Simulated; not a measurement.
**Ionisation of Cr: one atom, several choices of relativity**

Aim: the ionisation energy of Cr ([Ar] 3d5 4s1) to Cr⁺ ([Ar] 3d5) for each choice of relativity, and which comes nearest the tabulated value.

Method: Kohn-Sham, BLYP, spin-unpolarised, spherical densities. Code: a radial shooting solver on a logarithmic mesh, Libxc functionals.

### 1 The atom as given

| Property | Result |
| --- | --- |
| element | chromium (Z = 24) |
| charge | 0 |
| electrons | 24 |
| configuration | [Ar] 3d5 4s1 |
| ion | Cr⁺, [Ar] 3d5 |
| choices | non-relativistic; scalar-relativistic; Dirac, 2j+1 shares; Dirac, low j first; scalar-relativistic, finite nucleus; Dirac, 2j+1 shares, finite nucleus; Dirac, c × 100; Dirac, c × 3; Dirac, c × 0.85 |

### 2 non-relativistic: Cr

The run's settings:

```text
Z 24
configuration [Ar] 3d5 4s1
relativity non-relativistic
functional b88,lyp
spin unpolarised
nucleus point
```

### 3 non-relativistic: Cr⁺

The run's settings:

```text
Z 24
configuration [Ar] 3d5
relativity non-relativistic
functional b88,lyp
spin unpolarised
nucleus point
```

### 4 scalar-relativistic: Cr

The run's settings:

```text
Z 24
configuration [Ar] 3d5 4s1
relativity scalar-relativistic
functional b88,lyp
spin unpolarised
nucleus point
c 137.035999084
```

### 5 scalar-relativistic: Cr⁺

The run's settings:

```text
Z 24
configuration [Ar] 3d5
relativity scalar-relativistic
functional b88,lyp
spin unpolarised
nucleus point
c 137.035999084
```

### 6 Dirac, 2j+1 shares: Cr

The run's settings:

```text
Z 24
configuration [Ar] 3d5 4s1
relativity Dirac
functional b88,lyp
spin unpolarised
j_filling average
nucleus point
c 137.035999084
```

### 7 Dirac, 2j+1 shares: Cr⁺

Settings, as their differences from step 6:

```diff
@@ -1,3 +1,3 @@
 Z 24
-configuration [Ar] 3d5 4s1
+configuration [Ar] 3d5
 relativity Dirac
```

### 8 Dirac, low j first: Cr

The run's settings:

```text
Z 24
configuration [Ar] 3d5 4s1
relativity Dirac
functional b88,lyp
spin unpolarised
j_filling energy
nucleus point
c 137.035999084
```

### 9 Dirac, low j first: Cr⁺

Settings, as their differences from step 8:

```diff
@@ -1,3 +1,3 @@
 Z 24
-configuration [Ar] 3d5 4s1
+configuration [Ar] 3d5
 relativity Dirac
```

### 10 scalar-relativistic, finite nucleus: Cr

The run's settings:

```text
Z 24
configuration [Ar] 3d5 4s1
relativity scalar-relativistic
functional b88,lyp
spin unpolarised
nucleus finite rms 3.6452 fm
c 137.035999084
```

### 11 scalar-relativistic, finite nucleus: Cr⁺

Settings, as their differences from step 10:

```diff
@@ -1,3 +1,3 @@
 Z 24
-configuration [Ar] 3d5 4s1
+configuration [Ar] 3d5
 relativity scalar-relativistic
```

### 12 Dirac, 2j+1 shares, finite nucleus: Cr

The run's settings:

```text
Z 24
configuration [Ar] 3d5 4s1
relativity Dirac
functional b88,lyp
spin unpolarised
j_filling average
nucleus finite rms 3.6452 fm
c 137.035999084
```

### 13 Dirac, 2j+1 shares, finite nucleus: Cr⁺

Settings, as their differences from step 12:

```diff
@@ -1,3 +1,3 @@
 Z 24
-configuration [Ar] 3d5 4s1
+configuration [Ar] 3d5
 relativity Dirac
```

### 14 Dirac, c × 100: Cr

The run's settings:

```text
Z 24
configuration [Ar] 3d5 4s1
relativity Dirac
functional b88,lyp
spin unpolarised
j_filling average
nucleus point
c 13703.59991
```

### 15 Dirac, c × 100: Cr⁺

Settings, as their differences from step 14:

```diff
@@ -1,3 +1,3 @@
 Z 24
-configuration [Ar] 3d5 4s1
+configuration [Ar] 3d5
 relativity Dirac
```

### 16 Dirac, c × 3: Cr

The run's settings:

```text
Z 24
configuration [Ar] 3d5 4s1
relativity Dirac
functional b88,lyp
spin unpolarised
j_filling average
nucleus point
c 411.108
```

### 17 Dirac, c × 3: Cr⁺

Settings, as their differences from step 16:

```diff
@@ -1,3 +1,3 @@
 Z 24
-configuration [Ar] 3d5 4s1
+configuration [Ar] 3d5
 relativity Dirac
```

### 18 Dirac, c × 0.85: Cr

The run's settings:

```text
Z 24
configuration [Ar] 3d5 4s1
relativity Dirac
functional b88,lyp
spin unpolarised
j_filling average
nucleus point
c 116.4806
```

### 19 Dirac, c × 0.85: Cr⁺

Settings, as their differences from step 18:

```diff
@@ -1,3 +1,3 @@
 Z 24
-configuration [Ar] 3d5 4s1
+configuration [Ar] 3d5
 relativity Dirac
```

**Question.** What will these runs give? Wanted: for each run, relativity; E(Cr); Δ-SCF; −ε(HOMO); <r> HOMO; error.

As calculated:

```tsv
relativity	E(Cr) (hartree)	Δ-SCF (eV)	−ε(HOMO) (eV)	<r> HOMO (bohr)	error (eV)
non-relativistic	-1044.32241	6.849	2.928	1.508	+0.08
scalar-relativistic	-1050.82384	6.970	2.846	1.520	+0.20
Dirac, 2j+1 shares	-1050.83911	6.970	2.816	1.525	+0.20
Dirac, low j first	-1050.84479	6.965	2.789	1.529	+0.20
scalar-relativistic, finite nucleus	-1050.82109	6.970	2.846	1.520	+0.20
Dirac, 2j+1 shares, finite nucleus	-1050.83635	6.970	2.816	1.525	+0.20
Dirac, c × 100	-1044.32305	6.849	2.928	1.508	+0.08
Dirac, c × 3	-1045.03684	6.862	2.916	1.510	+0.10
Dirac, c × 0.85	-1053.39528	7.018	2.774	1.532	+0.25
```

**Reading.** The NIST Atomic Spectra Database lists 6.767 eV (measured). Nearest is non-relativistic (+0.08 eV off), farthest Dirac, 2j+1 shares (+0.20 eV). A non-relativistic run comes nearest only by cancelling errors. Runs with a scaled speed of light are not ranked. The ionisation energies span 0.17 eV, the total energies of Cr 247 eV (scaled speeds of light included): most of the change in the total cancels in the difference. From the non-relativistic level to Dirac, 2j+1 shares, finite nucleus the 1s level goes from -5836.2 to -5882.0 eV and the ionisation energy moves by +0.12 eV. Levels marked c × scale the speed of light and are no model of nature. Spin polarisation and multiplet splitting of open shells are left out at every level.

**Sources of the measured values.**

From NIST Atomic Spectra Database: ionisation energy of Cr 6.76651 eV.

Cost: 18 timed runs behind this took 0.09 to 0.12 s of wall time each (median 0.11 s), on one thread (processor not recorded).
